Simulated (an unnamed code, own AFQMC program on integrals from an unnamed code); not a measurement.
# AlGeN (triplet): AFQMC on the coupled-cluster ladder at distance Al1–Ge2 = 3.590 Å, cc-pVDZ

Aim: compute AlGeN (triplet) with auxiliary-field quantum Monte Carlo on the same integrals as coupled cluster, and set the energies side by side.

Computed with the unnamed code, Gaussian basis, and an in-house AFQMC program on its integrals; all values are calculated. Level: cc-pVDZ, frozen cores.

To be run: PBE (unrestricted); r2SCAN (unrestricted); PBE0 (unrestricted); B3LYP (unrestricted); wB97M-V (unrestricted); B2PLYP (unrestricted); CCSD(T) on UHF; CCSDT(Q) on UHF; Phaseless AFQMC, CISD trial on UHF; Phaseless AFQMC, single-determinant trial on UHF; CCSD(T) on ROHF; Phaseless AFQMC, CISD trial on ROHF; Phaseless AFQMC, single-determinant trial on ROHF.

6 further runs of the same task are left out: 6 that didn't finish. Runs told in other sessions of the task aren't counted.

## 1. The geometry

The geometry derives from a PBE0/def2-TZVP stationary point (not a proven minimum). One bond is set to the value named and the two fragments are kept rigid. No spin-orbit coupling is included. The filled d shell of Ge may be among the frozen orbitals whatever the setting's name suggests.

3 atoms, charge 0, spin multiplicity 3.

Atoms are counted from 1 here; the program's logs count them from 0.

Bond lengths: Ge2–N3 1.785 Å.

As a file:

```xyz
3
AlGeN
Al    0.00000   -0.41894    2.84238
Ge    0.00000    0.32296   -0.67013
N     0.00000   -0.86789   -2.00001
```

## 2. PBE (unrestricted)

File in.yaml:

```yaml
crystal:
  periodic: [false, false, false]
  atoms:
    - {symbol: Al, position_ang: [0.000000, -0.418937, 2.842376]}
    - {symbol: Ge, position_ang: [0.000000, 0.322961, -0.670129]}
    - {symbol: N, position_ang: [0.000000, -0.867892, -2.000008]}
basis:
  gaussian: {orbitals: cc-pVDZ}
magnetization: {spin_polarized: true, initial_magnetization: 2}
hamiltonian: {xc: {name: PBE}}
output: {orbitals: {seedname: orbitals}}
```

Launch:

```bash
> dft run in.yaml --threads 1 --pin off --events-out ev --progress --plain --max-ram 1382MiB
```

The log of the run:

```text
Functional definition: PBE
  name "PBE"
  cite "Perdew, Burke & Ernzerhof, Phys. Rev. Lett. 77, 3865 (1996) doi:10.1103/PhysRevLett.77.3865"
  parent pbe
  parameter kappa = 0.804
  parameter beta = 0.06672455060314922
  exchange = pbe_x(kappa = kappa, mu = beta*pi^2/3)
  correlation = pbe_c(beta = beta)
647 factors; integrals over basis functions are off by at most 5.1e-4 eV
mean field evaluation 1: about -64553.9476 eV, gradient 6.8e1 eV
mean field evaluation 2: about -64172.7155 eV, gradient 1.2e2 eV
mean field evaluation 4: about -64426.1817 eV, gradient 9.4e1 eV
mean field evaluation 8: about -64585.3645 eV, gradient 5.9e-1 eV
mean field evaluation 16: about -64585.5331 eV, gradient 1.4e0 eV
mean field evaluation 32: about -64585.1120 eV, gradient 5.9e0 eV
mean field evaluation 64: about -64585.3421 eV, gradient 4.9e-2 eV
mean field evaluation 96: about -64585.3662 eV, gradient 3.9e-1 eV
mean field evaluation 128: about -64584.7167 eV, gradient 7.0e0 eV
mean field evaluation 160: about -64585.5602 eV, gradient 7.0e-1 eV
mean field evaluation 192: about -64585.5086 eV, gradient 5.2e-1 eV
mean field -64585.56930889 eV, -2373.4758944307 hartree, gradient 2.8e-6 eV, S^2 2.020437; 13 other end points of the search recorded, 0 dependent functions left out
reference -64585.56934114 eV, -2373.4758956158 hartree; 27, 25 occupied and 32, 34 virtual orbitals, 647 factors
Total energy: -64585.56934114 eV, -2373.4758956158 hartree
```

It took 11 s on 1 thread of Intel Xeon 6975P-C (Granite Rapids), shared host.

From the report: ⟨S²⟩ of the determinant 2.020 (pure triplet: 2.00).

## 3. r2SCAN (unrestricted)

Changes to in.yaml since step 2:

```diff
@@ -9,3 +9,2 @@
 magnetization: {spin_polarized: true, initial_magnetization: 2}
-hamiltonian: {xc: {name: PBE}}
-output: {orbitals: {seedname: orbitals}}
+hamiltonian: {xc: {name: r2SCAN}}
```

The command is unchanged.

The log of the run (excerpt; [...] marks lines left out):

```text
Functional definition: r2SCAN
  name "r2SCAN"
  cite "Furness, Kaplan, Ning, Perdew & Sun, J. Phys. Chem. Lett. 11, 8208 (2020) doi:10.1021/acs.jpclett.0c02405"
  cite "Furness, Kaplan, Ning, Perdew & Sun, J. Phys. Chem. Lett. 11, 9248 (2020) doi:10.1021/acs.jpclett.0c03077"
  parent r2scan
[...]
647 factors; integrals over basis functions are off by at most 5.1e-4 eV
[...]
mean field -64597.35838351 eV, -2373.9091349319 hartree, gradient 5.6e-6 eV, S^2 2.064772; 9 other end points of the search recorded, 0 dependent functions left out
reference -64597.35839621 eV, -2373.9091353985 hartree; 27, 25 occupied and 32, 34 virtual orbitals, 647 factors
Total energy: -64597.35839621 eV, -2373.9091353985 hartree
```

Run time: 26 s. Hardware: 1 thread of Intel Xeon 6975P-C (Granite Rapids), shared host.

From the report: ⟨S²⟩ of the determinant 2.065 (pure triplet: 2.00).

## 4. PBE0 (unrestricted)

Changes to in.yaml since step 3:

```diff
@@ -9,2 +9,3 @@
 magnetization: {spin_polarized: true, initial_magnetization: 2}
-hamiltonian: {xc: {name: r2SCAN}}
+hamiltonian: {xc: {name: PBE0}}
+output: {orbitals: {seedname: orbitals}}
```

The command is unchanged.

The log of the run (excerpt; [...] marks lines left out):

```text
Functional definition: PBE0
  name "PBE0"
  cite "Adamo & Barone, J. Chem. Phys. 110, 6158 (1999) doi:10.1063/1.478522"
  cite "Perdew, Burke & Ernzerhof, Phys. Rev. Lett. 77, 3865 (1996) doi:10.1103/PhysRevLett.77.3865"
  parent pbe
[...]
647 factors; integrals over basis functions are off by at most 5.1e-4 eV
[...]
mean field -64587.28629508 eV, -2373.5389925092 hartree, gradient 2.4e-6 eV, S^2 2.064097; 8 other end points of the search recorded, 0 dependent functions left out
reference -64587.28631949 eV, -2373.5389934062 hartree; 27, 25 occupied and 32, 34 virtual orbitals, 647 factors
Total energy: -64587.28631949 eV, -2373.5389934062 hartree
```

Run time: 7.5 s. Hardware: 1 thread of Intel Xeon 6975P-C (Granite Rapids), shared host.

From the report: ⟨S²⟩ of the determinant 2.064 (pure triplet: 2.00).

## 5. B3LYP (unrestricted)

Changes to in.yaml since step 4:

```diff
@@ -9,3 +9,2 @@
 magnetization: {spin_polarized: true, initial_magnetization: 2}
-hamiltonian: {xc: {name: PBE0}}
-output: {orbitals: {seedname: orbitals}}
+hamiltonian: {xc: {name: B3LYP}}
```

Launched as before.

The log of the run (excerpt; [...] marks lines left out):

```text
Functional definition: B3LYP
  name "B3LYP"
  cite "Stephens, Devlin, Chabalowski & Frisch, J. Phys. Chem. 98, 11623 (1994) doi:10.1021/j100096a001"
  cite "Becke, Phys. Rev. A 38, 3098 (1988) doi:10.1103/PhysRevA.38.3098"
  cite "Lee, Yang & Parr, Phys. Rev. B 37, 785 (1988) doi:10.1103/PhysRevB.37.785"
  cite "Vosko, Wilk & Nusair, Can. J. Phys. 58, 1200 (1980) doi:10.1139/p80-159"
[...]
647 factors; integrals over basis functions are off by at most 5.1e-4 eV
[...]
mean field -64601.19252434 eV, -2374.0500370085 hartree, gradient 9.1e-6 eV, S^2 2.043068; 10 other end points of the search recorded, 0 dependent functions left out
reference -64601.19273292 eV, -2374.0500446735 hartree; 27, 25 occupied and 32, 34 virtual orbitals, 647 factors
Total energy: -64601.19273292 eV, -2374.0500446735 hartree
```

Run time: 9 s. Hardware: 1 thread of Intel Xeon 6975P-C (Granite Rapids), shared host.

From the report: ⟨S²⟩ of the determinant 2.043 (pure triplet: 2.00).

## 6. wB97M-V (unrestricted)

Changes to in.yaml since step 5:

```diff
@@ -9,2 +9,3 @@
 magnetization: {spin_polarized: true, initial_magnetization: 2}
-hamiltonian: {xc: {name: B3LYP}}
+hamiltonian: {xc: {name: wB97M-V}}
+output: {orbitals: {seedname: orbitals}}
```

Launched as before.

The log of the run (excerpt; [...] marks lines left out):

```text
Functional definition: wB97M-V
  name "wB97M-V"
  cite "Mardirossian & Head-Gordon, J. Chem. Phys. 144, 214110 (2016) doi:10.1063/1.4952647"
  cite "Becke, J. Chem. Phys. 107, 8554 (1997) doi:10.1063/1.475007"
  cite "Vydrov & Van Voorhis, J. Chem. Phys. 133, 244103 (2010) doi:10.1063/1.3521275"
  # Of w^i u^j: cxij and so on, Table III.
[...]
  gx(w, u) = 1 - cx + cx01*u + cx10*w
  gss(w, u) = css00 + css04*u^4 + css10*w + css20*w^2 + css43*w^4*u^3
  gos(w, u) = cos00 + cos10*w + (cos20 + cos21*u)*w^2 + (cos60 + cos61*u)*w^6
[...]
      + integral(e_c_pw_mod_opposite_spin*gos(b97_w_opposite, b97_u_opposite)) + vv10(b, c)
647 factors; integrals over basis functions are off by at most 5.1e-4 eV
176 factors; integrals over basis functions are off by at most 1.2e-5 eV
[...]
mean field -64595.35987691 eV, -2373.8356911691 hartree, gradient 5.2e-6 eV, S^2 2.068306; 5 other end points of the search recorded, 0 dependent functions left out
reference -64595.35991268 eV, -2373.8356924835 hartree; 27, 25 occupied and 32, 34 virtual orbitals, 647 factors
Total energy: -64595.35991268 eV, -2373.8356924835 hartree
```

Run time: 13 s. Hardware: 1 thread of Intel Xeon 6975P-C (Granite Rapids), shared host; peak memory 0.31 GiB.

From the report: ⟨S²⟩ of the determinant 2.068 (pure triplet: 2.00).

## 7. B2PLYP (unrestricted)

Changes to in.yaml since step 6:

```diff
@@ -9,3 +9,3 @@
 magnetization: {spin_polarized: true, initial_magnetization: 2}
-hamiltonian: {xc: {name: wB97M-V}}
-output: {orbitals: {seedname: orbitals}}
+hamiltonian: {xc: {name: B2PLYP}}
+correlation: {electrons: outside_noble_gas}
```

The command is unchanged.

The log of the run (excerpt; [...] marks lines left out):

```text
Functional definition: B2PLYP
  name "B2PLYP"
  cite "Grimme, J. Chem. Phys. 124, 034108 (2006) doi:10.1063/1.2148954"
  cite "Becke, Phys. Rev. A 38, 3098 (1988) doi:10.1103/PhysRevA.38.3098"
  cite "Lee, Yang & Parr, Phys. Rev. B 37, 785 (1988) doi:10.1103/PhysRevB.37.785"
[...]
647 factors; integrals over basis functions are off by at most 5.1e-4 eV
[...]
mean field -64581.16033782 eV, -2373.3138677322 hartree, gradient 8.0e-8 eV, S^2 2.304889; 7 other end points of the search recorded, 0 dependent functions left out
20 core orbitals not correlated: weight in the atoms' cores, before any rotation towards them, 0.996 or more for the frozen orbitals, at most 0.004 for the correlated occupied ones
reference -64581.16047139 eV, -2373.3138726407 hartree; 7, 5 occupied and 32, 34 virtual orbitals, 647 factors
second order -8.02361549 eV of doubles, -0.00000000 eV of singles
Total energy: -64583.32684757 eV, -2373.3934854970 hartree
```

Wall time 9 s (1 thread of Intel Xeon 6975P-C (Granite Rapids), shared host).

From the report: ⟨S²⟩ of the determinant 2.305 (pure triplet: 2.00).

## 8. CCSD(T) on UHF

Changes to in.yaml since step 7:

```diff
@@ -9,3 +9,2 @@
 magnetization: {spin_polarized: true, initial_magnetization: 2}
-hamiltonian: {xc: {name: B2PLYP}}
-correlation: {electrons: outside_noble_gas}
+correlation: {method: ccsd_t, electrons: outside_noble_gas, hamiltonian_folder: ham}
```

Launched as before.

The log of the run (excerpt; [...] marks lines left out):

```text
Functional definition: HF
  name "HF"
  cite "Fock, Z. Phys. 61, 126 (1930) doi:10.1007/BF01340294"
  parent pbe
[...]
647 factors; integrals over basis functions are off by at most 5.1e-4 eV
[...]
mean field -64533.98832679 eV, -2371.5803283013 hartree, gradient 1.7e-6 eV, S^2 2.735193; 39 other end points of the search recorded, 0 dependent functions left out
determinant -64533.98832679 eV, -2371.5803283013 hartree, with singles and doubles -64540.96134909 eV, -2371.8365821443 hartree
determinant -64533.87916675 eV, -2371.5763167438 hartree, with singles and doubles -64540.88677493 eV, -2371.8338415946 hartree
determinant -64533.82356782 eV, -2371.5742735207 hartree, with singles and doubles -64540.85439253 eV, -2371.8326515631 hartree
determinant -64533.80098799 eV, -2371.5734437274 hartree, with singles and doubles -64540.85300660 eV, -2371.8326006311 hartree
[...]
determinant -64533.08395265 eV, -2371.5470931645 hartree, with singles and doubles -64540.87215392 eV, -2371.8333042821 hartree
determinant -64533.01640482 eV, -2371.5446108277 hartree, with singles and doubles -64540.80167060 eV, -2371.8307140678 hartree
determinant -64533.30674957 eV, -2371.5552808003 hartree, with singles and doubles -64541.00490412 eV, -2371.8381827622 hartree
20 core orbitals not correlated: weight in the atoms' cores, before any rotation towards them, 0.997 or more for the frozen orbitals, at most 0.004 for the correlated occupied ones
reference -64533.98832679 eV, -2371.5803283013 hartree; 7, 5 occupied and 32, 34 virtual orbitals, 647 factors
second order -5.31938568 eV of doubles, -0.00000000 eV of singles
cycle   1  -7.04655085 eV  change    4.0e-6 eV  update   5.6e-6
cycle   2  -7.04654731 eV  change    3.5e-6 eV  update   5.0e-6
perturbative correction -0.30649228 eV, -0.0112633835 hartree
Total energy: -64541.34136639 eV, -2371.8505475222 hartree
```

Wall time 59 s (1 thread of Intel Xeon 6975P-C (Granite Rapids), shared host).

From the report: ⟨S²⟩ of the determinant 2.735 (pure triplet: 2.00); correlation -7.3530 eV; T1 0.086; largest double amplitude 0.18. The determinant of CCSD(T) (⟨S²⟩ 2.74) is far from a pure spin state, so its energy mixes those of several spin states; high orders of coupled cluster remove much of that, low ones don't.

This run also writes the integrals to the folder ham.

## 9. CCSDT(Q) on UHF

Changes to in.yaml since step 8:

```diff
@@ -9,2 +9,2 @@
 magnetization: {spin_polarized: true, initial_magnetization: 2}
-correlation: {method: ccsd_t, electrons: outside_noble_gas, hamiltonian_folder: ham}
+correlation: {method: ccsdt_q, electrons: outside_noble_gas}
```

The command is unchanged.

The log of the run (excerpt; [...] marks lines left out):

```text
Functional definition: HF
  name "HF"
  cite "Fock, Z. Phys. 61, 126 (1930) doi:10.1007/BF01340294"
  parent pbe
[...]
1132 factors; integrals over basis functions are off by at most 1.4e-7 eV
[...]
mean field -64533.98848803 eV, -2371.5803342267 hartree, gradient 1.5e-6 eV, S^2 2.735196; 39 other end points of the search recorded, 0 dependent functions left out
determinant -64533.98848803 eV, -2371.5803342267 hartree, with singles and doubles -64540.96151171 eV, -2371.8365881203 hartree
determinant -64533.87932697 eV, -2371.5763226316 hartree, with singles and doubles -64540.88693937 eV, -2371.8338476373 hartree
determinant -64533.82372782 eV, -2371.5742794007 hartree, with singles and doubles -64540.85455787 eV, -2371.8326576394 hartree
determinant -64533.80114864 eV, -2371.5734496311 hartree, with singles and doubles -64540.85318318 eV, -2371.8326071202 hartree
[...]
determinant -64533.08411636 eV, -2371.5470991807 hartree, with singles and doubles -64540.87232080 eV, -2371.8333104149 hartree
determinant -64533.01656990 eV, -2371.5446168941 hartree, with singles and doubles -64540.80183903 eV, -2371.8307202578 hartree
determinant -64533.30690868 eV, -2371.5552866476 hartree, with singles and doubles -64541.00506934 eV, -2371.8381888338 hartree
20 core orbitals not correlated: weight in the atoms' cores, before any rotation towards them, 0.997 or more for the frozen orbitals, at most 0.004 for the correlated occupied ones
reference -64533.98848803 eV, -2371.5803342267 hartree; 7, 5 occupied and 32, 34 virtual orbitals, 1132 factors
second order -5.31939778 eV of doubles, -0.00000000 eV of singles
cycle   1  -6.09546403 eV  change   -7.8e-1 eV  update   1.3e-1
[...]
cycle   4  -7.47381912 eV  change   -3.1e-7 eV  update   1.0e-6
perturbative correction -0.06370271 eV, -0.0023410312 hartree
Total energy: -64541.52600986 eV, -2371.8573330446 hartree
```

It took 2.4 min on 1 thread of Intel Xeon 6975P-C (Granite Rapids), shared host; peak memory 0.79 GiB.

From the report: ⟨S²⟩ of the determinant 2.735 (pure triplet: 2.00); correlation -7.5375 eV; T1 0.101; largest double amplitude 0.23. The determinant of CCSDT(Q) (⟨S²⟩ 2.74) is far from a pure spin state, so its energy mixes those of several spin states; high orders of coupled cluster remove much of that, low ones don't.

## 10. Phaseless AFQMC, CISD trial on UHF

It reads the integrals that the CCSD(T) run on this determinant wrote.

Launch:

```bash
> afqmc ham --method phaseless --trial cisd --walkers 60 --populations 1 --least-time 40 --time-step 0.005 --steps-per-block 50 --equilibration-blocks 40 --max-blocks 300 --target-error 0.00084 --factor-cut 1e-05 --start spin_pure --seed 9219 --release-times 0.24,0.51,0.99,1.62,2.4 --release-step 0.03 --release-every 4 --taylor-order 6
```

The log of the run:

```text
orbitals 39  electrons 7 5  factors 281 of 647
reference energy -2371.58032830 Eh
CCSD correlation -0.25895503 Eh in 36 cycles, weight of the determinant in the CISD state 0.6792
energy of the start -2371.789579 Eh
 block  time / (1/Eh)  mean weight  energy / Eh
     1     0.250  0.9968  -2371.806319
     2     0.500  1.0003  -2371.822612
     3     0.750  0.9996  -2371.827569
     4     1.000  1.0000  -2371.846272
     5     1.250  1.0011  -2371.846194
     6     1.500  1.0015  -2371.850961
     7     1.750  0.9983  -2371.844658
     8     2.000  0.9992  -2371.847750
     9     2.250  0.9981  -2371.849242
    10     2.500  0.9976  -2371.857753
    17     4.250  1.0015  -2371.839449
    25     6.250  1.0026  -2371.860270
    33     8.250  1.0003  -2371.846793
    41    10.250  1.0003  -2371.847460
    49    12.250  1.0010  -2371.847745
    57    14.250  1.0018  -2371.852556
    65    16.250  0.9997  -2371.842881
    73    18.250  0.9983  -2371.835283
    81    20.250  1.0007  -2371.855421
    89    22.250  0.9996  -2371.846796
    97    24.250  1.0013  -2371.850939
   105    26.250  0.9960  -2371.899512
   113    28.250  0.9991  -2371.854160
   121    30.250  1.0010  -2371.836508
   129    32.250  0.9999  -2371.855095
   137    34.250  1.0011  -2371.845382
   145    36.250  1.0012  -2371.864600
   153    38.250  1.0002  -2371.863312
   161    40.250  1.0015  -2371.855701
   169    42.250  0.9988  -2371.840677
   177    44.250  0.9970  -2371.851839
   185    46.250  1.0015  -2371.883912
   193    48.250  1.0020  -2371.832153
   201    50.250  1.0018  -2371.876237
   209    52.250  1.0014  -2371.850438
   217    54.250  1.0004  -2371.854116
   225    56.250  0.9977  -2371.846093
   233    58.250  0.9978  -2371.867002
   241    60.250  1.0023  -2371.846003
   249    62.250  1.0005  -2371.839950
   257    64.250  0.9997  -2371.836683
   265    66.250  0.9986  -2371.845640
   273    68.250  0.9989  -2371.849234
   281    70.250  1.0002  -2371.849420
   289    72.250  0.9996  -2371.850242
   297    74.250  1.0032  -2371.846754
   305    76.250  1.0019  -2371.859590
   313    78.250  1.0009  -2371.883478
   321    80.250  0.9988  -2371.872697
   329    82.250  0.9995  -2371.859997
   337    84.250  1.0017  -2371.839566
blocks merged  error / Eh  count
     1  0.000584  300
     2  0.000707  150
     4  0.000855  75
     8  0.000971  37
    16  0.001038  18
    32  0.001029  9
released: time / (1/Eh)  energy / Eh  error  mean overlap
  0.24  -2371.850825  0.000993  1.0061
  0.51  -2371.851618  0.001068  0.9934
  0.99  -2371.851935  0.001059  1.0016
  1.62  -2371.855071  0.001610  0.9953
  2.40  -2371.855958  0.001643  0.9814
energy -2371.851337 +/- 0.001038 Eh
```

Energy -64541.3629 ± 0.0282 eV. Caveats: constraint bias not in the error.

## 11. Phaseless AFQMC, single-determinant trial on UHF

It reads the integrals that the CCSD(T) run on this determinant wrote.

Launch:

```bash
> afqmc ham --method phaseless --trial hf --walkers 120 --populations 1 --least-time 40 --time-step 0.005 --steps-per-block 20 --equilibration-blocks 160 --max-blocks 600 --target-error 0.00252 --factor-cut 1e-05 --start spin_pure --seed 3377 --taylor-order 6
```

The log of the run:

```text
orbitals 39  electrons 7 5  factors 281 of 647
reference energy -2371.58032830 Eh
CCSD correlation -0.25895503 Eh in 36 cycles, weight of the determinant in the CISD state 0.6792
energy of the start -2371.594314 Eh
 block  time / (1/Eh)  mean weight  energy / Eh
     1     0.100  0.9999  -2371.643472
     2     0.200  1.0012  -2371.679395
     3     0.300  1.0016  -2371.704602
     4     0.400  0.9999  -2371.725923
     5     0.500  1.0025  -2371.744893
     6     0.600  1.0011  -2371.744839
     7     0.700  0.9998  -2371.762622
     8     0.800  1.0009  -2371.771757
     9     0.900  1.0004  -2371.789005
    10     1.000  1.0007  -2371.803145
    15     1.500  1.0010  -2371.819850
    29     2.900  1.0008  -2371.833940
    43     4.300  0.9998  -2371.843085
    57     5.700  1.0000  -2371.850242
    71     7.100  0.9970  -2371.863139
    85     8.500  1.0011  -2371.839417
    99     9.900  0.9995  -2371.843204
   113    11.300  1.0003  -2371.869982
   127    12.700  0.9977  -2371.849278
   141    14.100  1.0000  -2371.836142
   155    15.500  0.9966  -2371.867670
   169    16.900  0.9991  -2371.876341
   183    18.300  0.9975  -2371.828201
   197    19.700  1.0005  -2371.893199
   211    21.100  1.0009  -2371.858569
   225    22.500  1.0001  -2371.846803
   239    23.900  1.0005  -2371.843673
   253    25.300  1.0005  -2371.853324
   267    26.700  1.0015  -2371.834190
   281    28.100  1.0019  -2371.854097
   295    29.500  1.0020  -2371.832671
   309    30.900  0.9989  -2371.803182
   323    32.300  0.9998  -2371.871104
   337    33.700  0.9967  -2371.870482
   351    35.100  0.9983  -2371.884144
   365    36.500  0.9993  -2371.855755
   379    37.900  0.9991  -2371.837752
   393    39.300  1.0020  -2371.837523
   407    40.700  0.9990  -2371.867744
   421    42.100  1.0004  -2371.860263
   435    43.500  0.9987  -2371.843253
   449    44.900  0.9986  -2371.852511
   463    46.300  0.9996  -2371.855778
   477    47.700  1.0003  -2371.810109
   491    49.100  1.0014  -2371.842231
   505    50.500  0.9996  -2371.869156
   519    51.900  1.0002  -2371.871401
   533    53.300  1.0013  -2371.819112
   547    54.700  0.9976  -2371.813066
   561    56.100  0.9979  -2371.829988
blocks merged  error / Eh  count
     1  0.001058  410
     2  0.001411  205
     4  0.001810  102
     8  0.002112  51
    16  0.002294  25
    32  0.002798  12
energy -2371.850038 +/- 0.002294 Eh
```

Energy -64541.3275 ± 0.0624 eV. Caveats: constraint bias not in the error. The error still grows with block length (0.0575 to 0.0761 eV), so the bar may be too small.

[end of part 1 of 2]
